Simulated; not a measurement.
# CsHf3: a trial structure relaxed

The task: take a trial cell of CsHf3 to zero force and stress.

Method: DFT PBE, scalar-relativistic, plane waves, PAW.

## 1. The system as given

The structure is cubic, space group Pm-3m (No. 221). Conventional cell: a = 5.189 Å, b = 5.189 Å, c = 5.189 Å, α = 90.00°, β = 90.00°, γ = 90.00°. Cs (site symmetry m-3m) has 12 Hf at 3.67 Å as nearest neighbours. Around Hf (site symmetry 4/mmm) lie 4 Cs at 3.67 Å and 8 Hf at 3.67 Å.

Coordinates:

```
CELL_PARAMETERS angstrom
5.18861 0.00000 0.00000
0.00000 5.18861 0.00000
0.00000 0.00000 5.18861
ATOMIC_POSITIONS crystal
Cs 0.00000 0.00000 0.00000
Hf 0.50000 0.50000 0.00000
Hf 0.00000 0.50000 0.50000
Hf 0.50000 0.00000 0.50000
```

A structure generator made this guess: species swapped into a database cell of Ho3Er (Pm-3m, No. 221), with Hf on the Ho sites and Cs on the Er sites. Its size is a rough estimate.

## 2. Probe: one point on a coarse mesh

The input, input.yaml:

```yaml
crystal:
  lattice:
    - [5.18860504, 0.0, 0.0]
    - [0.0, 5.18860504, 0.0]
    - [0.0, 0.0, 5.18860504]
  atoms:
    - { symbol: Cs, position: [0.0, 0.0, 0.0] }
    - { symbol: Hf, position: [0.5, 0.5, 0.0] }
    - { symbol: Hf, position: [0.0, 0.5, 0.5] }
    - { symbol: Hf, position: [0.5, 0.0, 0.5] }
basis:
  ecutwfc: 420
kpoints:
  mp_grid: { grid: [4, 4, 4] }
hamiltonian:
  xc: pbe
scf:
  occupations: { method: gaussian, width: 0.1 }
  lower_state_search: "off"
output:
  forces: true
  stress: true
  eigenvalues: true
```

Launch:

```bash
$ dft run input.yaml --threads 1 --pin off --max-ram 2048MiB --backend cpu --events-out ev --progress --plain --runs-dir out
```

The log of the run (excerpt; [...] marks lines left out):

```text
Warning: RAYON_NUM_THREADS=1 ignored (pool sized by the plan → 1); use --threads N
[...]
Pseudopotentials: kind: paw
Pseudopotential: Cs, paw, valence charge 9, recommended cutoff 420 eV (normal), Cs.paw
Pseudopotential: Hf, paw, valence charge 26, recommended cutoff 420 eV (normal), Hf.paw
Functional definition: PBE
[...]
Crystal: 4 atoms, lattice volume = 139.686 Å³
Basis set: ecut = 420 eV, 2777 PW (Γ), exchange–correlation on 72×72×72 points (8 copies of the dense FFT grid, shifted against one another)
Bands: 53, of which v1, the nominal top of the filled ones, is band 44 counted from 1 (43 counted from 0)
Symmetry: 48 space group operations
Space group: Pm-3m (ITA 221), of the structure as read, at distance tolerance 5.2e-5 Å
k-points: 10 of 64
[...]
SCF iter   1: F=—  HF=-52828.421976 eV  |F-HF|=—  |Δ(HF+E_count)|=         —  Δρ=2.14e-3  dr2=1.30e-2  ethr=1.77e-3  ⟨swp⟩=5.3  Hψ=1632  notcnv=0
[...]
SCF iter   8: F=-52828.421836 eV  HF=-52828.421836 eV  |F-HF|=6.55e-9  |Δ(HF+E_count)|=   2.62e-8  Δρ=2.27e-6  dr2=1.02e-8  ethr=1.15e-10  ⟨swp⟩=8.4  Hψ=2211  notcnv=0
[...]
SCF converged after 8 iterations
Free energy (F): -52828.421836 eV
[...]
E sigma→0 (E₀):  -52828.402054 eV
Entropy (-TS):   -0.039564 eV (-9.891 meV/atom)
Fermi energy:    11.424326 eV
[...]
--- Forces (eV/Å), atoms counted from 1 ---
  atom   1  Cs    -0.00000000     0.00000000     0.00000000
  atom   2  Hf     0.00000000    -0.00000000    -0.00000000
  atom   3  Hf     0.00000000     0.00000000     0.00000000
  atom   4  Hf     0.00000000    -0.00000000     0.00000000
[...]
--- Stress (GPa, compression-positive) ---
       -9.623171      -0.000000       0.000000
        0.000000      -9.623171       0.000000
        0.000000       0.000000      -9.623171
  P = ⅓ Tr σ = -9.6232 GPa (-96.232 kbar)
--- Band table (eV; the first three rows and the last of 10) ---
[...]
```

Run time: 4.5 s. Hardware: 1 thread of Intel Xeon Platinum 8259CL at 2.50GHz (Skylake/Cascade Lake), shared host; peak memory 0.54 GiB.

Read-out: pressure -9.6 GPa, largest force 0.00 eV/Å, gap on this mesh none (metal). A cheap, loose relaxation comes first.

## 3. Coarse relaxation

input.yaml: that of step 2 with these lines changed.

```diff
@@ -23 +23,6 @@
   eigenvalues: true
+relax:
+  adjacent_minimum: "off"
+  f_tol: 0.04
+  max_steps: 70
+  cell: { stress_tol: 0.4 }
```

Launch:

```bash
$ dft run input.yaml --threads 1 --pin off --max-ram 2048MiB --backend cpu --events-out ev --progress --plain --runs-dir out
```

The log of the run:

```text
Warning: RAYON_NUM_THREADS=1 ignored (pool sized by the plan → 1); use --threads N
Engine: dft, x86_64-unknown-linux-gnu
Pseudopotentials: kind: paw
Pseudopotential: Cs, paw, valence charge 9, recommended cutoff 420 eV (normal), Cs.paw
Pseudopotential: Hf, paw, valence charge 26, recommended cutoff 420 eV (normal), Hf.paw
Functional definition: PBE
  parameter kappa = 0.804
  parameter beta = 0.06672455060314922
  exchange = pbe_x(kappa = kappa, mu = beta*pi^2/3)
  correlation = pbe_c(beta = beta)
Crystal: 4 atoms, lattice volume = 139.686 Å³
Basis set: ecut = 420 eV, 2777 PW (Γ), exchange–correlation on 72×72×72 points (8 copies of the dense FFT grid, shifted against one another)
Bands: 53, of which v1, the nominal top of the filled ones, is band 44 counted from 1 (43 counted from 0)
Symmetry: 48 space group operations
Space group: Pm-3m (ITA 221), of the structure as read, at distance tolerance 5.2e-5 Å
k-points: 10 of 64
Non-local potential: Cs, projectors of the file, l = 0: 3, l = 1: 2, l = 2: 2, l = 3: 2
Non-local potential: Hf, projectors of the file, l = 0: 3, l = 1: 2, l = 2: 2, l = 3: 3
PAW form: soft (Blöchl's): semilocal exchange-correlation on the pseudo side does not see the compensation charge
PAW one-centre angular grid: Cs, 194 points (default); XC on 64 Gauss nodes
PAW one-centre angular grid: Hf, 590 points (default); XC on 64 Gauss nodes
Initial density: superposition of atomic densities (neutral atoms: chi_scale 0, normalization atom), corrected by the library's trained network
Initial wavefunctions: pseudopotential atomic-orbital guess
Functional: x = pbe(κ = 0.804, μ = 0.2195149727645171), c = pbe(β = 0.06672455060314922)
SCF iter   1: F=—  HF=-52828.421976 eV  |F-HF|=—  |Δ(HF+E_count)|=         —  Δρ=2.14e-3  dr2=1.30e-2  ethr=1.77e-3  ⟨swp⟩=5.3  Hψ=1632  notcnv=0
preconditioner: auto → Kerker (q_TF=auto, 2.521 Å⁻¹)  [metal: Δε(μ)=0.048 eV  Ē_g=11.782 eV  σ=0.100 eV  W_gap=0.26  n_scr=32 (ndim 8)  ℏωp=24.9 eV  f_vac=0.000  D(μ)=8.07/eV (n_scr^D=80)]
SCF iter   2: F=—  HF=-52828.422661 eV  |F-HF|=—  |Δ(HF+E_count)|=   6.85e-4  Δρ=1.38e-3  dr2=6.32e-3  ethr=1.49e-5  ⟨swp⟩=2.0  Hψ=659  notcnv=0
SCF iter   3: F=—  HF=-52828.421851 eV  |F-HF|=—  |Δ(HF+E_count)|=   8.10e-4  Δρ=3.34e-4  dr2=5.11e-4  ethr=7.26e-6  ⟨swp⟩=2.0  Hψ=573  notcnv=0
SCF iter   4: F=—  HF=-52828.421711 eV  |F-HF|=—  |Δ(HF+E_count)|=   1.40e-4  Δρ=1.90e-4  dr2=7.45e-5  ethr=5.88e-7  ⟨swp⟩=2.0  Hψ=821  notcnv=0
SCF iter   5: F=—  HF=-52828.421837 eV  |F-HF|=—  |Δ(HF+E_count)|=   1.26e-4  Δρ=1.10e-4  dr2=1.86e-5  ethr=8.56e-8  ⟨swp⟩=2.1  Hψ=945  notcnv=0
SCF iter   6: F=—  HF=-52828.421836 eV  |F-HF|=—  |Δ(HF+E_count)|=   1.24e-6  Δρ=3.52e-5  dr2=2.67e-6  ethr=2.14e-8  ⟨swp⟩=2.0  Hψ=813  notcnv=0
SCF iter   7: F=—  HF=-52828.421836 eV  |F-HF|=—  |Δ(HF+E_count)|=   7.71e-8  Δρ=7.55e-6  dr2=1.55e-7  ethr=3.07e-9  ⟨swp⟩=2.0  Hψ=822  notcnv=0
SCF iter   8: F=-52828.421836 eV  HF=-52828.421836 eV  |F-HF|=6.55e-9  |Δ(HF+E_count)|=   2.62e-8  Δρ=2.27e-6  dr2=1.02e-8  ethr=1.15e-10  ⟨swp⟩=8.4  Hψ=2211  notcnv=0
SCF 1 converged in 8 iterations: F = -52828.421836 eV  dr2 = 1.02e-8
relax step   1: F+E_penalty+E_count = -52828.42183609 eV  Δ(F+E_penalty+E_count) = +0.000e0 eV  max|allowed force component| = 7.077e-29 eV/Å  Δτ_max = 0.0000 Å  P = -9.623 GPa  Ω = 139.686 Å³  (8 SCF iters, dr2 threshold 1.00e-7 eV, accepted)
Crystal: 4 atoms, lattice volume = 120.236 Å³
Basis set: ecut = 420 eV, 2373 PW (Γ), exchange–correlation on 72×72×72 points (8 copies of the dense FFT grid, shifted against one another)
Initial density: handed on by an earlier stage of this run
Initial wavefunctions: those handed on with the density
iter 1 solved again at ethr=7.50e-5 eV; its pass at ethr=3.10e-3 eV (dr2=6.52e-2 eV) is discarded
SCF iter   1: F=—  HF=-52829.462670 eV  |F-HF|=—  |Δ(HF+E_count)|=         —  Δρ=5.02e-3  dr2=6.42e-2  ethr=7.50e-5  ⟨swp⟩=1.2  Hψ=2318  notcnv=0
preconditioner: auto → Kerker (q_TF=auto, 2.585 Å⁻¹)  [metal: Δε(μ)=0.040 eV  Ē_g=11.746 eV  σ=0.100 eV  W_gap=0.22  n_scr=32 (ndim 8)  ℏωp=26.9 eV  f_vac=0.000  D(μ)=7.12/eV (n_scr^D=80)]
SCF iter   2: F=—  HF=-52829.451246 eV  |F-HF|=—  |Δ(HF+E_count)|=   1.14e-2  Δρ=3.14e-3  dr2=3.02e-2  ethr=7.38e-5  ⟨swp⟩=1.0  Hψ=530  notcnv=0
SCF iter   3: F=—  HF=-52829.443420 eV  |F-HF|=—  |Δ(HF+E_count)|=   7.83e-3  Δρ=9.66e-4  dr2=1.59e-3  ethr=3.47e-5  ⟨swp⟩=2.0  Hψ=844  notcnv=0
SCF iter   4: F=—  HF=-52829.441394 eV  |F-HF|=—  |Δ(HF+E_count)|=   2.03e-3  Δρ=6.92e-4  dr2=4.40e-4  ethr=1.83e-6  ⟨swp⟩=2.0  Hψ=981  notcnv=0
SCF iter   5: F=—  HF=-52829.441340 eV  |F-HF|=—  |Δ(HF+E_count)|=   5.46e-5  Δρ=1.32e-4  dr2=2.68e-5  ethr=5.06e-7  ⟨swp⟩=2.0  Hψ=814  notcnv=0
SCF iter   6: F=—  HF=-52829.441338 eV  |F-HF|=—  |Δ(HF+E_count)|=   2.24e-6  Δρ=3.86e-5  dr2=1.68e-6  ethr=3.08e-8  ⟨swp⟩=2.2  Hψ=935  notcnv=0
SCF iter   7: F=-52829.441338 eV  HF=-52829.441338 eV  |F-HF|=6.55e-8  |Δ(HF+E_count)|=   8.92e-8  Δρ=6.96e-6  dr2=5.58e-8  ethr=4.60e-10  ⟨swp⟩=5.9  Hψ=2168  notcnv=0
SCF 2 converged in 7 iterations: F = -52829.441338 eV  dr2 = 5.58e-8
relax step   2: F+E_penalty+E_count = -52829.44133754 eV  Δ(F+E_penalty+E_count) = -1.020e0 eV  max|allowed force component| = 9.696e-30 eV/Å  Δτ_max = 0.0000 Å  P = -6.621 GPa  Ω = 120.236 Å³  energy of the carried Pulay correction = +1.928e-3 eV  (7 SCF iters, dr2 threshold 4.00e-7 eV, accepted)
Crystal: 4 atoms, lattice volume = 102.682 Å³
Basis set: ecut = 420 eV, 2007 PW (Γ), exchange–correlation on 72×72×72 points (8 copies of the dense FFT grid, shifted against one another)
iter 1 solved again at ethr=2.02e-4 eV; its pass at ethr=3.10e-3 eV (dr2=1.76e-1 eV) is discarded
SCF iter   1: F=—  HF=-52829.894649 eV  |F-HF|=—  |Δ(HF+E_count)|=         —  Δρ=7.93e-3  dr2=1.74e-1  ethr=2.02e-4  ⟨swp⟩=1.0  Hψ=2300  notcnv=0
preconditioner: auto → Kerker (q_TF=auto, 2.654 Å⁻¹)  [metal: Δε(μ)=0.057 eV  Ē_g=16.476 eV  σ=0.100 eV  W_gap=0.30  n_scr=26 (ndim 8)  ℏωp=33.0 eV  f_vac=0.000  D(μ)=8.54/eV (n_scr^D=92)]
SCF iter   2: F=—  HF=-52829.862752 eV  |F-HF|=—  |Δ(HF+E_count)|=   3.19e-2  Δρ=4.80e-3  dr2=7.39e-2  ethr=2.00e-4  ⟨swp⟩=1.2  Hψ=533  notcnv=0
SCF iter   3: F=—  HF=-52829.839775 eV  |F-HF|=—  |Δ(HF+E_count)|=   2.30e-2  Δρ=1.04e-3  dr2=1.16e-3  ethr=8.50e-5  ⟨swp⟩=2.0  Hψ=933  notcnv=0
SCF iter   4: F=—  HF=-52829.839626 eV  |F-HF|=—  |Δ(HF+E_count)|=   1.49e-4  Δρ=6.06e-4  dr2=2.96e-4  ethr=1.33e-6  ⟨swp⟩=2.1  Hψ=954  notcnv=0
SCF iter   5: F=—  HF=-52829.839215 eV  |F-HF|=—  |Δ(HF+E_count)|=   4.11e-4  Δρ=2.35e-4  dr2=4.79e-5  ethr=3.40e-7  ⟨swp⟩=2.0  Hψ=962  notcnv=0
SCF iter   6: F=—  HF=-52829.839169 eV  |F-HF|=—  |Δ(HF+E_count)|=   4.61e-5  Δρ=4.17e-5  dr2=2.76e-6  ethr=5.51e-8  ⟨swp⟩=2.0  Hψ=614  notcnv=0
SCF iter   7: F=—  HF=-52829.839169 eV  |F-HF|=—  |Δ(HF+E_count)|=   4.11e-7  Δρ=1.53e-5  dr2=1.85e-7  ethr=4.60e-10  ⟨swp⟩=6.1  Hψ=2198  notcnv=0
SCF iter   8: F=-52829.839169 eV  HF=-52829.839169 eV  |F-HF|=7.99e-9  |Δ(HF+E_count)|=   1.06e-7  Δρ=3.70e-6  dr2=1.78e-8  ethr=2.13e-10  ⟨swp⟩=4.0  Hψ=1699  notcnv=0
SCF 3 converged in 8 iterations: F = -52829.839169 eV  dr2 = 1.78e-8
relax step   3: F+E_penalty+E_count = -52829.83916882 eV  Δ(F+E_penalty+E_count) = -3.978e-1 eV  max|allowed force component| = 1.948e-29 eV/Å  Δτ_max = 0.0000 Å  P = +0.262 GPa  Ω = 102.682 Å³  energy of the carried Pulay correction = +3.935e-3 eV  (8 SCF iters, dr2 threshold 4.00e-7 eV, accepted)
Basis set: ecut = 420 eV, 2007 PW (Γ), exchange–correlation on 64×64×64 points (8 copies of the dense FFT grid, shifted against one another)
Initial wavefunctions: pseudopotential atomic-orbital guess (no wavefunctions were taken with the density)
iter 1 solved again at ethr=1.17e-7 eV; its pass at ethr=3.10e-3 eV (dr2=1.02e-4 eV) is discarded
SCF iter   1: F=—  HF=-52829.836408 eV  |F-HF|=—  |Δ(HF+E_count)|=         —  Δρ=1.43e-4  dr2=2.73e-6  ethr=1.17e-7  ⟨swp⟩=3.1  Hψ=3210  notcnv=0
preconditioner: auto → Kerker (q_TF=auto, 2.654 Å⁻¹)  [metal: Δε(μ)=0.048 eV  Ē_g=16.522 eV  σ=0.100 eV  W_gap=0.26  n_scr=26 (ndim 8)  ℏωp=33.0 eV  f_vac=0.000  D(μ)=8.40/eV (n_scr^D=92)]
SCF iter   2: F=—  HF=-52829.836384 eV  |F-HF|=—  |Δ(HF+E_count)|=   2.43e-5  Δρ=1.33e-4  dr2=1.05e-5  ethr=3.13e-9  ⟨swp⟩=3.2  Hψ=1252  notcnv=0
SCF iter   3: F=—  HF=-52829.836498 eV  |F-HF|=—  |Δ(HF+E_count)|=   1.14e-4  Δρ=6.89e-5  dr2=2.26e-6  ethr=3.13e-9  ⟨swp⟩=2.0  Hψ=966  notcnv=0
SCF iter   4: F=—  HF=-52829.836498 eV  |F-HF|=—  |Δ(HF+E_count)|=   1.73e-7  Δρ=1.38e-5  dr2=8.86e-8  ethr=2.60e-9  ⟨swp⟩=2.9  Hψ=941  notcnv=0
SCF iter   5: F=—  HF=-52829.836498 eV  |F-HF|=—  |Δ(HF+E_count)|=   5.72e-9  Δρ=2.72e-6  dr2=2.60e-9  ethr=1.02e-10  ⟨swp⟩=2.0  Hψ=966  notcnv=0
SCF iter   6: F=-52829.836498 eV  HF=-52829.836498 eV  |F-HF|=4.37e-11  |Δ(HF+E_count)|=  1.02e-10  Δρ=4.51e-7  dr2=1.79e-10  ethr=2.94e-12  ⟨swp⟩=5.1  Hψ=2050  notcnv=0
SCF 4 converged in 6 iterations: F = -52829.836498 eV  dr2 = 1.79e-10
relax step   4: F+E_penalty+E_count = -52829.83649775 eV  Δ(F+E_penalty+E_count) = +2.671e-3 eV  max|allowed force component| = 1.055e-29 eV/Å  Δτ_max = 0.0000 Å  P = +0.249 GPa  Ω = 102.682 Å³  stress off target by 2.49e-1 GPa  SCF on the basis re-selected at this cell (its energy is not comparable with the rows above)  (6 SCF iters)
basis re-selected at this cell: Δ(F+E_penalty+E_count) = +2.671e-3 eV, ΔP = -0.013 GPa vs the last step (what re-selecting the basis moved, of the pressure what is left beyond the Pulay correction that the steps carried, after the strain that the cell walked since its last selection, with what the two solves' SCF thresholds leave and, on support functions, any second-order correction that the steps lacked; it is no measure of the basis error at this ecutwfc). The dense FFT grid was sized anew with the basis: this SCF ran on 32×32×32 points, the steps before it on 36×36×36, so part of this shift can come from that change (see relax.cell in the input reference). This SCF's stress stands 2.49e-1 GPa from its target on what of the cell is left free (relax.cell.stress_tol is 4.00e-1 GPa) and its largest allowed force component is 1.06e-29 eV/Å (relax.f_tol is 4.00e-2 eV/Å): within both
SCF converged after 6 iterations
Free energy (F): -52829.836498 eV
Harris-Foulkes:  -52829.836498 eV  (|F-HF|=4.37e-11)
Internal energy: -52829.794506 eV  (E = F + TS)
E sigma→0 (E₀):  -52829.815502 eV
Entropy (-TS):   -0.041992 eV (-10.498 meV/atom)
Fermi energy:    16.419146 eV
--- Per-component energies (eV) ---
  E_band       = -134.956002
  E_kinetic    = 1414.291126
  E_local      = -17885.738716  (includes V_loc(G=0)·N_el)
  E_nonlocal   = -3702.725537
  E_hartree    = 8356.571043
  E_xc         = -1073.499054
  E_vxc        = -924.052468  (∫ρ·V_xc dr)
  E_paw        = -25848.098068  (= ΣΔE_a)
  E_vpaw       = 4250.127941  (= ΣTr[D̂ρ^β])
  E_aug_tail   = -0.000005  (compensation charges beyond the density's cutoff)
  E_ewald      = -14090.595295
  E_smearing   = -0.041992  (= −TS)
  E_closure    = 0.000000  (closes the sum)
  Σ components = -52829.836498   (vs F -52829.836498, Δ=0.00e0)
--- Forces (eV/Å), atoms counted from 1 ---
  atom   1  Cs     0.00000000     0.00000000    -0.00000000
  atom   2  Hf     0.00000000     0.00000000     0.00000000
  atom   3  Hf    -0.00000000     0.00000000    -0.00000000
  atom   4  Hf     0.00000000    -0.00000000     0.00000000
  max |Σ_I F_I| component: 2.53e-29 eV/Å
--- Stress (GPa, compression-positive) ---
        0.248719       0.000000      -0.000000
        0.000000       0.248719       0.000000
       -0.000000       0.000000       0.248719
  P = ⅓ Tr σ = 0.2487 GPa (2.487 kbar)
--- Band table (eV; the first three rows and the last of 10) ---
  k-point 0: bands = ["-45.8349", "-45.8022", "-45.8022", "-14.6372", "-14.6372", "-14.6372", "-14.4861", "-14.4861", "-14.4861", "-14.2318", "-14.2318", "-14.2318", "-5.7737", "4.1376", "4.1376", "4.1376", "4.1599", "4.1599", "4.1599", "4.1835", "4.2196", "4.2196", "4.2196", "4.2212", "4.2212", "4.2212", "4.2224", "4.2224", "4.2323", "4.2323", "4.2323", "4.2453", "4.2453", "4.2453", "7.2201", "7.2201", "7.2201", "10.8450", "13.5794", "13.5794", "14.6766", "14.7792", "14.7792", "14.7792", "18.0498", "18.0498", "18.0498", "19.8778", "19.8778", "19.8778", "20.3002", "20.3002", "21.4105"]
  k-point 1: bands = ["-45.8307", "-45.8064", "-45.8022", "-14.6111", "-14.6111", "-14.6038", "-14.4957", "-14.4957", "-14.4889", "-14.2761", "-14.2489", "-14.2489", "-5.7396", "4.1422", "4.1423", "4.1423", "4.1585", "4.1585", "4.1606", "4.1880", "4.2171", "4.2201", "4.2205", "4.2205", "4.2223", "4.2224", "4.2232", "4.2232", "4.2299", "4.2323", "4.2323", "4.2414", "4.2422", "4.2422", "6.7012", "7.1483", "7.1483", "11.6862", "14.1495", "14.1541", "15.0759", "15.1437", "15.2967", "15.2967", "17.4030", "18.3134", "18.4361", "18.4361", "18.6040", "18.6040", "19.4884", "19.6728", "20.5492"]
  k-point 2: bands = ["-45.8240", "-45.8131", "-45.8022", "-14.5730", "-14.5730", "-14.5579", "-14.5162", "-14.5162", "-14.4916", "-14.3328", "-14.2671", "-14.2671", "-5.7051", "4.1483", "4.1495", "4.1495", "4.1545", "4.1545", "4.1613", "4.1955", "4.2088", "4.2202", "4.2202", "4.2219", "4.2223", "4.2251", "4.2265", "4.2299", "4.2299", "4.2299", "4.2299", "4.2361", "4.2379", "4.2379", "6.2905", "7.0791", "7.0791", "13.1257", "13.7141", "15.0779", "15.6182", "15.9195", "16.3201", "16.3201", "16.5615", "17.1094", "17.1094", "17.9627", "18.1082", "18.1104", "19.2144", "19.2144", "20.5986"]
  k-point 9: bands = ["-45.8130", "-45.8130", "-45.8130", "-14.6704", "-14.6704", "-14.6704", "-14.6208", "-14.3691", "-14.3691", "-14.3691", "-14.1822", "-14.1822", "-5.7029", "4.1436", "4.1436", "4.1436", "4.1628", "4.1628", "4.1628", "4.2006", "4.2006", "4.2006", "4.2055", "4.2082", "4.2082", "4.2154", "4.2154", "4.2154", "4.2445", "4.2445", "4.2504", "4.2504", "4.2504", "4.2586", "6.8991", "6.8991", "6.8991", "13.0622", "13.0622", "13.0622", "15.7416", "16.4863", "17.1553", "17.1553", "17.1553", "17.9426", "17.9426", "17.9426", "18.5144", "18.5144", "19.7438", "19.7438", "19.7438"]
--- Relaxed structure (3 steps of the walk, 3 accepted, 1 SCFs on fresh bases) ---
  F+E_penalty+E_count = -52829.83649775 eV   max|allowed force component| = 1.055e-29 eV/Å   (the final SCF, on the basis selected at the relaxed cell)
  cell:  # Å, volume = 102.6818 Å³
    - [4.682716048600001, 5.131800830981822e-33, 3.0814879110195774e-33]
    - [5.131800830981822e-33, 4.682716048600001, 0.0]
    - [3.0814879110195774e-33, 0.0, 4.682716048600001]
  atoms:
    - { symbol: Cs, position: [-1.4093412778991604e-34, 4.7944668987587357e-35, 6.959710014329762e-36] }
    - { symbol: Hf, position: [0.5, 0.5, -2.3199033381192766e-36] }
    - { symbol: Hf, position: [4.465813925860962e-35, 0.5, 0.5] }
    - { symbol: Hf, position: [0.5, -1.7012624479488505e-35, 0.5] }
```

Wall time 20 s (1 thread of Intel Xeon Platinum 8259CL at 2.50GHz (Skylake/Cascade Lake), shared host); peak memory 0.56 GiB.

The steps of the relaxation:

```csv
step,E - E(step 1) (eV/cell),largest force component (eV/Å),pressure (GPa),volume (Å³)
1,0.0000,0.0000,-9.62,139.69
2,-1.0195,0.0000,-6.62,120.24
3,-1.4173,0.0000,0.26,102.68
4,-1.4147,0.0000,0.25,102.68
```

Step 1 is the start. Step 4 repeats the geometry before it on a plane-wave basis chosen anew for that cell, so its energy need not be comparable with the rows above.

|  | before | after | change |
| --- | --- | --- | --- |
| a (Å) | 5.189 | 4.683 | -9.7 % |
| b (Å) | 5.189 | 4.683 | -9.7 % |
| c (Å) | 5.189 | 4.683 | -9.7 % |
| volume (Å³/atom) | 34.92 | 25.67 | -26.5 % |
| shortest distance (Å) | 3.669 | 3.311 | -9.7 % |
| space group (0.01 Å) | Pm-3m | Pm-3m | same |

Forces and stress were held to the start's 48 operations: a distortion of lower symmetry was not tested.

[end of part 1 of 2]
